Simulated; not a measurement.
# K: a closer look at a trial structure

The task, for K: compute bands, density of states and charges, tighten the relaxation, compute its phonons and see how the gap depends on the functional.

Computed with an electronic-structure code (DFT PBE, scalar-relativistic, plane waves, PAW, unless a step names another level, unless a step's input says otherwise).

1 further run of the same task is left out (set aside as unsound or not needed).

**1. The starting structure**

The structure is trigonal, space group R-3m (No. 166). Conventional cell: a = 4.721 Å, b = 4.721 Å, c = 11.501 Å, α = 90.00°, β = 90.00°, γ = 120.00°.

Structure file:

```cif
data_structure
_symmetry_space_group_name_H-M 'P 1'
_symmetry_Int_Tables_number 1
_cell_length_a 4.7037
_cell_length_b 4.7037
_cell_length_c 4.7037
_cell_angle_alpha 60.239
_cell_angle_beta 60.239
_cell_angle_gamma 60.239
_cell_volume 73.98
loop_
_atom_site_label
_atom_site_type_symbol
_atom_site_fract_x
_atom_site_fract_y
_atom_site_fract_z
_atom_site_occupancy
K1 K 0.50000 0.50000 0.50000 1
```

It is the end of an earlier relaxation with the same method, from a database cell with other species swapped in; it needn't be the stable form of this composition. At a tolerance of 0.05 Å it has space group Fm-3m (No. 225); it has 73.98 Å³/atom, an uncorrected energy of -0.00 eV/atom over the standard state.

**2. Static run: bands, density of states and charges**

input.yaml reads:

```yaml
crystal:
  lattice:
    - [2.3603016004, 1.3627207643, 3.8335804541]
    - [-2.3603016004, 1.3627207643, 3.8335804541]
    - [0.0, -2.7254415287, 3.8335804541]
  atoms:
    - { symbol: K, position: [0.5, 0.5, 0.5] }
basis:
  ecutwfc: 420
kpoints:
  mp_grid: { grid: [12, 12, 12] }
  band_path:
    path:
      - [[0.0, 0.0, 0.0], [0.5, 0.5, 0.5], [0.74909431, 0.25090569, 0.5]]
      - [[0.5, -0.25090569, 0.25090569], [0.5, 0.0, 0.0], [0.0, 0.0, 0.0], [0.37545285, -0.37545285, 0.0]]
      - [[0.62454715, 0.0, 0.37545285], [0.5, 0.0, 0.5], [0.0, 0.0, 0.0]]
    npoints: 14
hamiltonian:
  xc: pbe
scf:
  occupations: { method: gaussian, width: 0.1 }
  n_extra_bands: 6
output:
  forces: true
  stress: true
  eigenvalues: true
  populations: true
  dos: { projected: true, de: 0.02, nscf_kmesh: { grid: [15, 15, 15] } }
  bader: true
```

Command:

```console
$ dft run input.yaml --threads 1 --pin off --max-ram 2560MiB --backend cpu --events-out ev --progress --plain --runs-dir out
```

The program printed:

```text
Warning: RAYON_NUM_THREADS=1 ignored (pool sized by the plan → 1); use --threads N
scf.n_extra_bands = 6 over 5 filled bands (N_el = 9.0): the run solves 11 bands
Engine: dft, aarch64-unknown-linux-gnu
Pseudopotentials: kind: paw
Pseudopotential: K, paw, valence charge 9, recommended cutoff 420 eV (normal), K.paw
Functional definition: PBE
  parameter kappa = 0.804
  parameter beta = 0.06672455060314922
  exchange = pbe_x(kappa = kappa, mu = beta*pi^2/3)
  correlation = pbe_c(beta = beta)
Crystal: 1 atoms, lattice volume = 73.983 Å³
Basis set: ecut = 420 eV, 1459 PW (Γ), exchange–correlation on 64×64×64 points (8 copies of the dense FFT grid, shifted against one another)
Bands: 11, of which v1, the nominal top of the filled ones, is band 5 counted from 1 (4 counted from 0)
Symmetry: 12 space group operations
Space group: R-3m (ITA 166), of the structure as read, at distance tolerance 4.2e-5 Å
k-points: 189 of 1728
Non-local potential: K, projectors of the file, l = 0: 3, l = 1: 2, l = 2: 2
PAW form: soft (Blöchl's): semilocal exchange-correlation on the pseudo side does not see the compensation charge
PAW one-centre angular grid: K, 110 points (default); XC on 64 Gauss nodes
Initial density: superposition of atomic densities (neutral atoms: chi_scale 0, normalization atom), corrected by the library's trained network
Initial wavefunctions: pseudopotential atomic-orbital guess
Functional: x = pbe(κ = 0.804, μ = 0.2195149727645171), c = pbe(β = 0.06672455060314922)
SCF iter   1: F=—  HF=-1537.787016 eV  |F-HF|=—  |Δ(HF+E_count)|=         —  Δρ=3.06e-4  dr2=7.26e-5  ethr=1.77e-3  ⟨swp⟩=6.1  Hψ=14876  notcnv=0
preconditioner: auto → Kerker (q_TF=auto, 1.920 Å⁻¹)  [metal: Δε(μ)=0.060 eV  Ē_g=4.924 eV  σ=0.100 eV  W_gap=0.32  n_scr=14 (ndim 8)  ℏωp=4.3 eV  f_vac=0.000  D(μ)=0.76/eV (n_scr^D=0)]
SCF iter   2: F=—  HF=-1537.786860 eV  |F-HF|=—  |Δ(HF+E_count)|=   1.56e-4  Δρ=2.63e-4  dr2=8.70e-5  ethr=8.06e-7  ⟨swp⟩=2.0  Hψ=4460  notcnv=0
SCF iter   3: F=—  HF=-1537.786873 eV  |F-HF|=—  |Δ(HF+E_count)|=   1.36e-5  Δρ=1.58e-4  dr2=3.83e-5  ethr=8.06e-7  ⟨swp⟩=2.0  Hψ=2401  notcnv=0
SCF iter   4: F=—  HF=-1537.786889 eV  |F-HF|=—  |Δ(HF+E_count)|=   1.58e-5  Δρ=9.33e-5  dr2=4.86e-6  ethr=4.25e-7  ⟨swp⟩=2.0  Hψ=2545  notcnv=0
SCF iter   5: F=—  HF=-1537.786888 eV  |F-HF|=—  |Δ(HF+E_count)|=   9.17e-7  Δρ=2.70e-5  dr2=5.17e-7  ethr=5.40e-8  ⟨swp⟩=2.0  Hψ=2451  notcnv=0
SCF iter   6: F=-1537.786888 eV  HF=-1537.786888 eV  |F-HF|=5.31e-9  |Δ(HF+E_count)|=   1.13e-8  Δρ=6.22e-6  dr2=3.91e-8  ethr=1.11e-9  ⟨swp⟩=5.1  Hψ=10877  notcnv=0
SCF 1 converged in 6 iterations: F = -1537.786888 eV  dr2 = 3.91e-8
NSCF: frozen V_eff on 101 k-points
NSCF: frozen V_eff on 344 k-points
SCF converged after 6 iterations
Free energy (F): -1537.786888 eV
Harris-Foulkes:  -1537.786888 eV  (|F-HF|=5.31e-9)
Internal energy: -1537.783085 eV  (E = F + TS)
E sigma→0 (E₀):  -1537.784987 eV
Entropy (-TS):   -0.003803 eV (-3.803 meV/atom)
Fermi energy:    1.719968 eV
--- Per-component energies (eV) ---
  E_band       = -143.069772
  E_kinetic    = 252.203132
  E_local      = -755.876179  (includes V_loc(G=0)·N_el)
  E_nonlocal   = 12.934551
  E_hartree    = 269.803836
  E_xc         = -133.764051
  E_vxc        = -163.047612  (∫ρ·V_xc dr)
  E_paw        = -781.847076  (= ΣΔE_a)
  E_vpaw       = -28.895176  (= ΣTr[D̂ρ^β])
  E_aug_tail   = -0.000003  (compensation charges beyond the density's cutoff)
  E_ewald      = -401.237296
  E_smearing   = -0.003803  (= −TS)
  E_closure    = -0.000000  (closes the sum)
  Σ components = -1537.786888   (vs F -1537.786888, Δ=0.00e0)
--- Forces (eV/Å), atoms counted from 1 ---
  atom   1  K     -0.00000000     0.00000000    -0.00000000
  max |Σ_I F_I| component: 1.60e-29 eV/Å
--- Stress (GPa, compression-positive) ---
       -0.011615      -0.000000       0.000000
        0.000000      -0.011615      -0.000000
        0.000000      -0.000000       0.017064
  P = ⅓ Tr σ = -0.0021 GPa (-0.021 kbar)
--- Band table (eV; the first three rows and the last of 189) ---
  k-point 0: bands = ["-30.3906", "-13.8425", "-13.8425", "-13.8423", "-0.4119", "5.9194", "5.9194", "5.9575", "7.1563", "7.1563", "8.9284"]
  k-point 1: bands = ["-30.3904", "-13.8468", "-13.8430", "-13.8430", "-0.3309", "5.6939", "5.9502", "5.9853", "7.0827", "7.0845", "9.1779"]
  k-point 2: bands = ["-30.3897", "-13.8588", "-13.8447", "-13.8447", "-0.0912", "5.1494", "6.0026", "6.0392", "6.9703", "6.9756", "8.8325"]
  k-point 188: bands = ["-30.3869", "-13.9084", "-13.8518", "-13.8518", "2.0767", "2.3005", "5.7077", "5.7077", "7.8148", "7.9204", "7.9204"]
--- Löwdin populations: 1 site ---
  site symbol       q [e]
     0      K      8.9678
  spilling = 0.003578 (of n_electrons = 9.000000)
--- Bader charges: 1 site ---
  site symbol  charge [e]  shift [e]
     0      K      0.0000     0.0000
  estimated error of the sums over rays = 4.6e-7 e
```

It took 38 s on 1 thread of Arm Neoverse N1, shared host; peak memory 0.44 GiB.

Site by site:

```
atom  Löwdin electrons  Bader charge (e)  Bader volume (Å³)
  K1              8.97             +0.00               74.0
```

From bands.tsv, the levels nearest the Fermi level at the path's corners, in eV from the Fermi level:

```tsv
point	band 5	band 6	band 7	band 8
Γ	-2.13	4.20	4.20	4.24
T	0.36	0.58	3.99	3.99
H2	1.45	1.74	1.74	2.98
H0	1.45	1.74	1.74	2.98
L	0.34	0.56	3.99	4.02
Γ	-2.13	4.20	4.20	4.24
S0	1.22	1.57	1.69	4.33
S2	1.22	1.57	1.69	4.33
F	0.93	1.39	2.35	4.89
Γ	-2.13	4.20	4.20	4.24
```

Counts of states by energy window (eV from the Fermi level), total and by projection:

| from | to | total | K 4s |
| --- | --- | --- | --- |
| -2 | -1 | 0.34 | 0.34 |
| -1 | 0 | 0.63 | 0.60 |
| 0 | 1 | 0.99 | 0.62 |
| 1 | 2 | 1.38 | 0.19 |
| 2 | 3 | 1.56 | 0.02 |
| 3 | 4 | 1.36 | 0.06 |
| 4 | 5 | 2.59 | 0.03 |
| 5 | 6 | 2.51 | 0.05 |

A further 8 or so states lie below the table's range.

**3. Changed: mp_grid.shift [0.5, 0.5, 0.5]**

input.yaml reads:

```yaml
crystal:
  lattice:
    - [2.3603016004, 1.3627207643, 3.8335804541]
    - [-2.3603016004, 1.3627207643, 3.8335804541]
    - [0.0, -2.7254415287, 3.8335804541]
  atoms:
    - { symbol: K, position: [0.5, 0.5, 0.5] }
basis:
  ecutwfc: 420
kpoints:
  mp_grid: { grid: [12, 12, 12], shift: [0.5, 0.5, 0.5] }
hamiltonian:
  xc: pbe
scf:
  occupations: { method: gaussian, width: 0.1 }
output:
  forces: true
  eigenvalues: true
  stress: true
```

Command:

```console
$ dft run input.yaml --threads 1 --pin off --max-ram 2560MiB --backend cpu --events-out ev --progress --plain --runs-dir out
```

The program printed (excerpt; [...] marks lines left out):

```text
Warning: RAYON_NUM_THREADS=1 ignored (pool sized by the plan → 1); use --threads N
[...]
Pseudopotentials: kind: paw
Pseudopotential: K, paw, valence charge 9, recommended cutoff 420 eV (normal), K.paw
Functional definition: PBE
[...]
Crystal: 1 atoms, lattice volume = 73.983 Å³
Basis set: ecut = 420 eV, 1459 PW (Γ), exchange–correlation on 64×64×64 points (8 copies of the dense FFT grid, shifted against one another)
[...]
Fermi energy:    1.750064 eV
[...]
--- Forces (eV/Å), atoms counted from 1 ---
  atom   1  K     -0.00000000    -0.00000000    -0.00000000
[...]
--- Stress (GPa, compression-positive) ---
        0.001247       0.000000       0.000000
        0.000000       0.001247       0.000000
        0.000000       0.000000      -0.007034
  P = ⅓ Tr σ = -0.0015 GPa (-0.015 kbar)
--- Band table (eV; the first three rows and the last of 182) ---
  k-point 0: bands = ["-30.3905", "-13.8435", "-13.8425", "-13.8425", "-0.3914", "5.8960", "5.9282", "5.9282", "7.1351"]
[...]
```

Run time: 11 s. Hardware: 1 thread of Arm Neoverse N1, shared host; peak memory 0.39 GiB.

```
    run     ending  energy change  pressure (GPa)  gap (eV)  force (eV/Å)  cycles  time
 step 2  converged              0             0.0      0.00          0.00       6  38 s
variant  converged  +0.7 meV/atom             0.0      0.00          0.00       6  11 s
```

Changing the k-point mesh moves the energy by +0.7 meV/atom. The energy is not variational in the mesh, so the sign tells nothing.

**4. Tight relaxation for the response runs, on the response runs' mesh and smearing**

input.yaml reads:

```yaml
crystal:
  lattice:
    - [2.3603016004, 1.3627207643, 3.8335804541]
    - [-2.3603016004, 1.3627207643, 3.8335804541]
    - [0.0, -2.7254415287, 3.8335804541]
  atoms:
    - { symbol: K, position: [0.5, 0.5, 0.5] }
basis:
  ecutwfc: 420
kpoints:
  mp_grid: { grid: [12, 12, 12] }
hamiltonian:
  xc: pbe
scf:
  occupations: { method: fermi_dirac, width: 0.15 }
output:
  forces: true
  stress: true
  eigenvalues: true
relax:
  adjacent_minimum: "off"
  f_tol: 0.001
  max_steps: 60
  cell: { stress_tol: 0.01 }
```

Command:

```console
$ dft run input.yaml --threads 1 --pin off --max-ram 2560MiB --backend cpu --events-out ev --progress --plain --runs-dir out
```

The program printed:

```text
Warning: RAYON_NUM_THREADS=1 ignored (pool sized by the plan → 1); use --threads N
Engine: dft, aarch64-unknown-linux-gnu
Pseudopotentials: kind: paw
Pseudopotential: K, paw, valence charge 9, recommended cutoff 420 eV (normal), K.paw
Functional definition: PBE
  parameter kappa = 0.804
  parameter beta = 0.06672455060314922
  exchange = pbe_x(kappa = kappa, mu = beta*pi^2/3)
  correlation = pbe_c(beta = beta)
Crystal: 1 atoms, lattice volume = 73.983 Å³
Basis set: ecut = 420 eV, 1459 PW (Γ), exchange–correlation on 64×64×64 points (8 copies of the dense FFT grid, shifted against one another)
Bands: 9, of which v1, the nominal top of the filled ones, is band 5 counted from 1 (4 counted from 0)
Symmetry: 12 space group operations
Space group: R-3m (ITA 166), of the structure as read, at distance tolerance 4.2e-5 Å
k-points: 189 of 1728
Non-local potential: K, projectors of the file, l = 0: 3, l = 1: 2, l = 2: 2
PAW form: soft (Blöchl's): semilocal exchange-correlation on the pseudo side does not see the compensation charge
PAW one-centre angular grid: K, 110 points (default); XC on 64 Gauss nodes
Initial density: superposition of atomic densities (neutral atoms: chi_scale 0, normalization atom), corrected by the library's trained network
Initial wavefunctions: pseudopotential atomic-orbital guess
Functional: x = pbe(κ = 0.804, μ = 0.2195149727645171), c = pbe(β = 0.06672455060314922)
SCF iter   1: F=—  HF=-1537.813477 eV  |F-HF|=—  |Δ(HF+E_count)|=         —  Δρ=3.23e-4  dr2=8.66e-5  ethr=1.77e-3  ⟨swp⟩=5.0  Hψ=12265  notcnv=0
preconditioner: auto → Kerker (q_TF=auto, 1.920 Å⁻¹)  [metal: Δε(μ)=0.060 eV  Ē_g=4.015 eV  σ=0.150 eV  W_gap=0.10  n_scr=14 (ndim 8)  ℏωp=4.3 eV  f_vac=0.000  D(μ)=0.77/eV (n_scr^D=0)]
SCF iter   2: F=—  HF=-1537.813173 eV  |F-HF|=—  |Δ(HF+E_count)|=   3.05e-4  Δρ=2.62e-4  dr2=8.86e-5  ethr=9.62e-7  ⟨swp⟩=2.0  Hψ=4095  notcnv=0
SCF iter   3: F=—  HF=-1537.813195 eV  |F-HF|=—  |Δ(HF+E_count)|=   2.21e-5  Δρ=1.13e-4  dr2=2.05e-5  ethr=9.62e-7  ⟨swp⟩=2.5  Hψ=2542  notcnv=0
SCF iter   4: F=—  HF=-1537.813202 eV  |F-HF|=—  |Δ(HF+E_count)|=   7.39e-6  Δρ=8.69e-5  dr2=4.21e-6  ethr=2.28e-7  ⟨swp⟩=2.1  Hψ=2512  notcnv=0
SCF iter   5: F=—  HF=-1537.813202 eV  |F-HF|=—  |Δ(HF+E_count)|=   5.92e-7  Δρ=3.24e-5  dr2=6.83e-7  ethr=4.68e-8  ⟨swp⟩=1.6  Hψ=2109  notcnv=0
SCF iter   6: F=-1537.813202 eV  HF=-1537.813202 eV  |F-HF|=1.66e-8  |Δ(HF+E_count)|=   1.76e-7  Δρ=6.62e-6  dr2=3.61e-8  ethr=1.11e-9  ⟨swp⟩=2.0  Hψ=5899  notcnv=0
SCF 1 converged in 6 iterations: F = -1537.813202 eV  dr2 = 3.61e-8
relax step   1: F+E_penalty+E_count = -1537.81320154 eV  Δ(F+E_penalty+E_count) = +0.000e0 eV  max|allowed force component| = 0.000e0 eV/Å  Δτ_max = 0.0000 Å  P = +0.024 GPa  Ω = 73.983 Å³  (6 SCF iters, dr2 threshold 1.00e-7 eV, accepted)
Crystal: 1 atoms, lattice volume = 74.037 Å³
Initial density: handed on by an earlier stage of this run
Initial wavefunctions: those handed on with the density
iter 1 solved again at ethr=2.48e-9 eV; its pass at ethr=3.10e-3 eV (dr2=2.23e-7 eV) is discarded
SCF iter   1: F=—  HF=-1537.813213 eV  |F-HF|=—  |Δ(HF+E_count)|=         —  Δρ=6.09e-6  dr2=3.14e-8  ethr=2.48e-9  ⟨swp⟩=3.1  Hψ=14619  notcnv=0
preconditioner: auto → Kerker (q_TF=auto, 1.920 Å⁻¹)  [metal: Δε(μ)=0.062 eV  Ē_g=4.017 eV  σ=0.150 eV  W_gap=0.10  n_scr=14 (ndim 8)  ℏωp=4.3 eV  f_vac=0.000  D(μ)=0.77/eV (n_scr^D=0)]
SCF iter   2: F=—  HF=-1537.813212 eV  |F-HF|=—  |Δ(HF+E_count)|=   2.28e-7  Δρ=3.07e-6  dr2=1.33e-8  ethr=3.49e-10  ⟨swp⟩=1.3  Hψ=1893  notcnv=0
SCF iter   3: F=-1537.813212 eV  HF=-1537.813212 eV  |F-HF|=1.32e-9  |Δ(HF+E_count)|=   4.79e-9  Δρ=1.15e-6  dr2=2.96e-9  ethr=5.03e-11  ⟨swp⟩=2.0  Hψ=5159  notcnv=0
SCF 2 converged in 3 iterations: F = -1537.813212 eV  dr2 = 2.96e-9
relax step   2: F+E_penalty+E_count = -1537.81321234 eV  Δ(F+E_penalty+E_count) = -1.081e-5 eV  max|allowed force component| = 0.000e0 eV/Å  Δτ_max = 0.0000 Å  P = +0.021 GPa  Ω = 74.037 Å³  energy of the carried Pulay correction = -1.122e-7 eV  (3 SCF iters, dr2 threshold 4.52e-9 eV, accepted)
Crystal: 1 atoms, lattice volume = 74.526 Å³
iter 1 solved again at ethr=2.17e-7 eV; its pass at ethr=3.10e-3 eV (dr2=1.95e-5 eV) is discarded
SCF iter   1: F=—  HF=-1537.813260 eV  |F-HF|=—  |Δ(HF+E_count)|=         —  Δρ=1.99e-5  dr2=7.75e-7  ethr=2.17e-7  ⟨swp⟩=3.1  Hψ=14720  notcnv=0
preconditioner: auto → Kerker (q_TF=auto, 1.918 Å⁻¹)  [metal: Δε(μ)=0.072 eV  Ē_g=4.006 eV  σ=0.150 eV  W_gap=0.12  n_scr=14 (ndim 8)  ℏωp=4.3 eV  f_vac=0.000  D(μ)=0.77/eV (n_scr^D=0)]
SCF iter   2: F=—  HF=-1537.813260 eV  |F-HF|=—  |Δ(HF+E_count)|=   5.46e-7  Δρ=1.35e-5  dr2=4.04e-7  ethr=8.61e-9  ⟨swp⟩=1.2  Hψ=1801  notcnv=0
SCF iter   3: F=—  HF=-1537.813260 eV  |F-HF|=—  |Δ(HF+E_count)|=   4.98e-9  Δρ=4.16e-6  dr2=3.33e-8  ethr=4.48e-9  ⟨swp⟩=2.0  Hψ=2373  notcnv=0
SCF iter   4: F=-1537.813260 eV  HF=-1537.813260 eV  |F-HF|=6.50e-10  |Δ(HF+E_count)|=   9.86e-9  Δρ=1.16e-6  dr2=1.61e-9  ethr=4.13e-11  ⟨swp⟩=2.9  Hψ=5902  notcnv=0
SCF 3 converged in 4 iterations: F = -1537.813260 eV  dr2 = 1.61e-9
relax step   3: F+E_penalty+E_count = -1537.81325971 eV  Δ(F+E_penalty+E_count) = -4.736e-5 eV  max|allowed force component| = 0.000e0 eV/Å  Δτ_max = 0.0000 Å  P = -0.002 GPa  Ω = 74.526 Å³  energy of the carried Pulay correction = -1.124e-6 eV  (4 SCF iters, dr2 threshold 3.71e-9 eV, accepted)
Initial wavefunctions: pseudopotential atomic-orbital guess (no wavefunctions were taken with the density)
iter 1 solved again at ethr=2.38e-7 eV; its pass at ethr=3.10e-3 eV (dr2=2.14e-5 eV) is discarded
SCF iter   1: F=—  HF=-1537.813261 eV  |F-HF|=—  |Δ(HF+E_count)|=         —  Δρ=1.54e-6  dr2=1.69e-9  ethr=2.38e-7  ⟨swp⟩=3.1  Hψ=17512  notcnv=0
eigensolver tolerance schedule: the retry pair's looser diagonalisation over-reported the residual by 12635.19 of it (diagonalisation noise at 31.54 of the residual, at the tolerance the schedule requests for it); recorded, not acted on — ethr = c·dr2/N_el stays at c = 1.0e-1
SCF iter   2: F=—  HF=-1537.813261 eV  |F-HF|=—  |Δ(HF+E_count)|=   2.55e-7  Δρ=1.02e-6  dr2=9.26e-10  ethr=1.88e-11  ⟨swp⟩=2.6  Hψ=2880  notcnv=0
SCF iter   3: F=—  HF=-1537.813261 eV  |F-HF|=—  |Δ(HF+E_count)|=  5.41e-10  Δρ=4.35e-7  dr2=9.77e-11  ethr=1.03e-11  ⟨swp⟩=2.3  Hψ=2347  notcnv=0
SCF iter   4: F=—  HF=-1537.813261 eV  |F-HF|=—  |Δ(HF+E_count)|=  3.64e-11  Δρ=1.28e-7  dr2=1.44e-11  ethr=1.09e-12  ⟨swp⟩=2.3  Hψ=2339  notcnv=0
SCF iter   5: F=—  HF=-1537.813261 eV  |F-HF|=—  |Δ(HF+E_count)|=  7.50e-12  Δρ=3.40e-8  dr2=1.11e-12  ethr=1.61e-13 (applied; sched 1.00e-12)  ⟨swp⟩=1.7  Hψ=1848  notcnv=0
SCF iter   6: F=-1537.813261 eV  HF=-1537.813261 eV  |F-HF|=6.82e-13  |Δ(HF+E_count)|=  6.82e-13  Δρ=2.06e-8  dr2=1.21e-13  ethr=1.00e-12  ⟨swp⟩=4.0  Hψ=4965  notcnv=0
SCF 4 converged in 6 iterations: F = -1537.813261 eV  dr2 = 1.21e-13
relax step   4: F+E_penalty+E_count = -1537.81326082 eV  Δ(F+E_penalty+E_count) = -1.116e-6 eV  max|allowed force component| = 0.000e0 eV/Å  Δτ_max = 0.0000 Å  P = -0.002 GPa  Ω = 74.526 Å³  stress off target by 3.84e-3 GPa  SCF on the basis re-selected at this cell (its energy is not comparable with the rows above)  (6 SCF iters)
basis re-selected at this cell: Δ(F+E_penalty+E_count) = -1.116e-6 eV, ΔP = -0.000 GPa vs the last step (what re-selecting the basis moved, of the pressure what is left beyond the Pulay correction that the steps carried, after the strain that the cell walked since its last selection, with what the two solves' SCF thresholds leave and, on support functions, any second-order correction that the steps lacked; it is no measure of the basis error at this ecutwfc). This SCF's stress stands 3.84e-3 GPa from its target on what of the cell is left free (relax.cell.stress_tol is 1.00e-2 GPa) and its largest allowed force component is 0.00e0 eV/Å (relax.f_tol is 1.00e-3 eV/Å): within both
SCF converged after 6 iterations
Free energy (F): -1537.813261 eV
Harris-Foulkes:  -1537.813261 eV  (|F-HF|=6.82e-13)
Internal energy: -1537.755639 eV  (E = F + TS)
E sigma→0 (E₀):  -1537.784450 eV
Entropy (-TS):   -0.057622 eV (-57.622 meV/atom)
Fermi energy:    1.701383 eV
--- Per-component energies (eV) ---
  E_band       = -143.330952
  E_kinetic    = 252.224106
  E_local      = -757.535081  (includes V_loc(G=0)·N_el)
  E_nonlocal   = 12.924657
  E_hartree    = 270.491988
  E_xc         = -133.756380
  E_vxc        = -163.037356  (∫ρ·V_xc dr)
  E_paw        = -781.844053  (= ΣΔE_a)
  E_vpaw       = -28.891244  (= ΣTr[D̂ρ^β])
  E_aug_tail   = -0.000003  (compensation charges beyond the density's cutoff)
  E_ewald      = -400.260872
  E_smearing   = -0.057622  (= −TS)
  E_closure    = 0.000000  (closes the sum)
  Σ components = -1537.813261   (vs F -1537.813261, Δ=0.00e0)
--- Forces (eV/Å), atoms counted from 1 ---
  atom   1  K      0.00000000     0.00000000     0.00000000
  max |Σ_I F_I| component: 1.01e-28 eV/Å
--- Stress (GPa, compression-positive) ---
       -0.003844       0.000000      -0.000000
        0.000000      -0.003844      -0.000000
       -0.000000      -0.000000       0.002267
  P = ⅓ Tr σ = -0.0018 GPa (-0.018 kbar)
--- Band table (eV; the first three rows and the last of 189) ---
  k-point 0: bands = ["-30.4236", "-13.8759", "-13.8759", "-13.8759", "-0.4310", "5.8933", "5.8933", "5.9016", "7.1148"]
  k-point 1: bands = ["-30.4233", "-13.8802", "-13.8765", "-13.8765", "-0.3502", "5.6647", "5.9245", "5.9321", "7.0415"]
  k-point 2: bands = ["-30.4227", "-13.8919", "-13.8781", "-13.8781", "-0.1115", "5.1203", "5.9777", "5.9857", "6.9293"]
  k-point 188: bands = ["-30.4201", "-13.9395", "-13.8848", "-13.8848", "2.0344", "2.2553", "5.6821", "5.6821", "7.7566"]
--- Relaxed structure (3 steps of the walk, 3 accepted, 1 SCFs on fresh bases) ---
  F+E_penalty+E_count = -1537.81326082 eV   max|allowed force component| = 0.000e0 eV/Å   (the final SCF, on the basis selected at the relaxed cell)
  cell:  # Å, volume = 74.5263 Å³
    - [2.3627452842442, 1.364131625868153, 3.853764812332386]
    - [-2.3627452842442, 1.364131625868153, 3.853764812332386]
    - [8.665442436267298e-34, -2.72826325178657, 3.8537648123145947]
  atoms:
    - { symbol: K, position: [0.5, 0.5, 0.4999999999999999] }
```

It took 52 s on 1 thread of Arm Neoverse N1, shared host; peak memory 0.43 GiB.

Step by step:

| step | E - E(step 1) (eV/cell) | largest force component (eV/Å) | pressure (GPa) | volume (Å³) |
| --- | --- | --- | --- | --- |
| 1 | 0.0000 | 0.0000 | 0.02 | 73.98 |
| 2 | 0.0000 | 0.0000 | 0.02 | 74.04 |
| 3 | -0.0001 | 0.0000 | 0.00 | 74.53 |
| 4 | -0.0001 | 0.0000 | 0.00 | 74.53 |

Step 1 is the start. Step 4 repeats the geometry before it on a plane-wave basis chosen anew for that cell, so its energy need not be comparable with the rows above.

Lengths and angles in the start's conventional setting:

|  | before | after | change |
| --- | --- | --- | --- |
| a (Å) | 4.721 | 4.725 | +0.1 % |
| b (Å) | 4.721 | 4.725 | +0.1 % |
| c (Å) | 11.501 | 11.561 | +0.5 % |
| volume (Å³/atom) | 73.98 | 74.53 | +0.7 % |
| shortest distance (Å) | 4.704 | 4.722 | +0.4 % |
| space group (0.01 Å) | R-3m | Fm-3m | changed |

The run keeps the 12 symmetry operations of the start, so it could not have lowered the symmetry.

(Continued in part 2 of 3.)
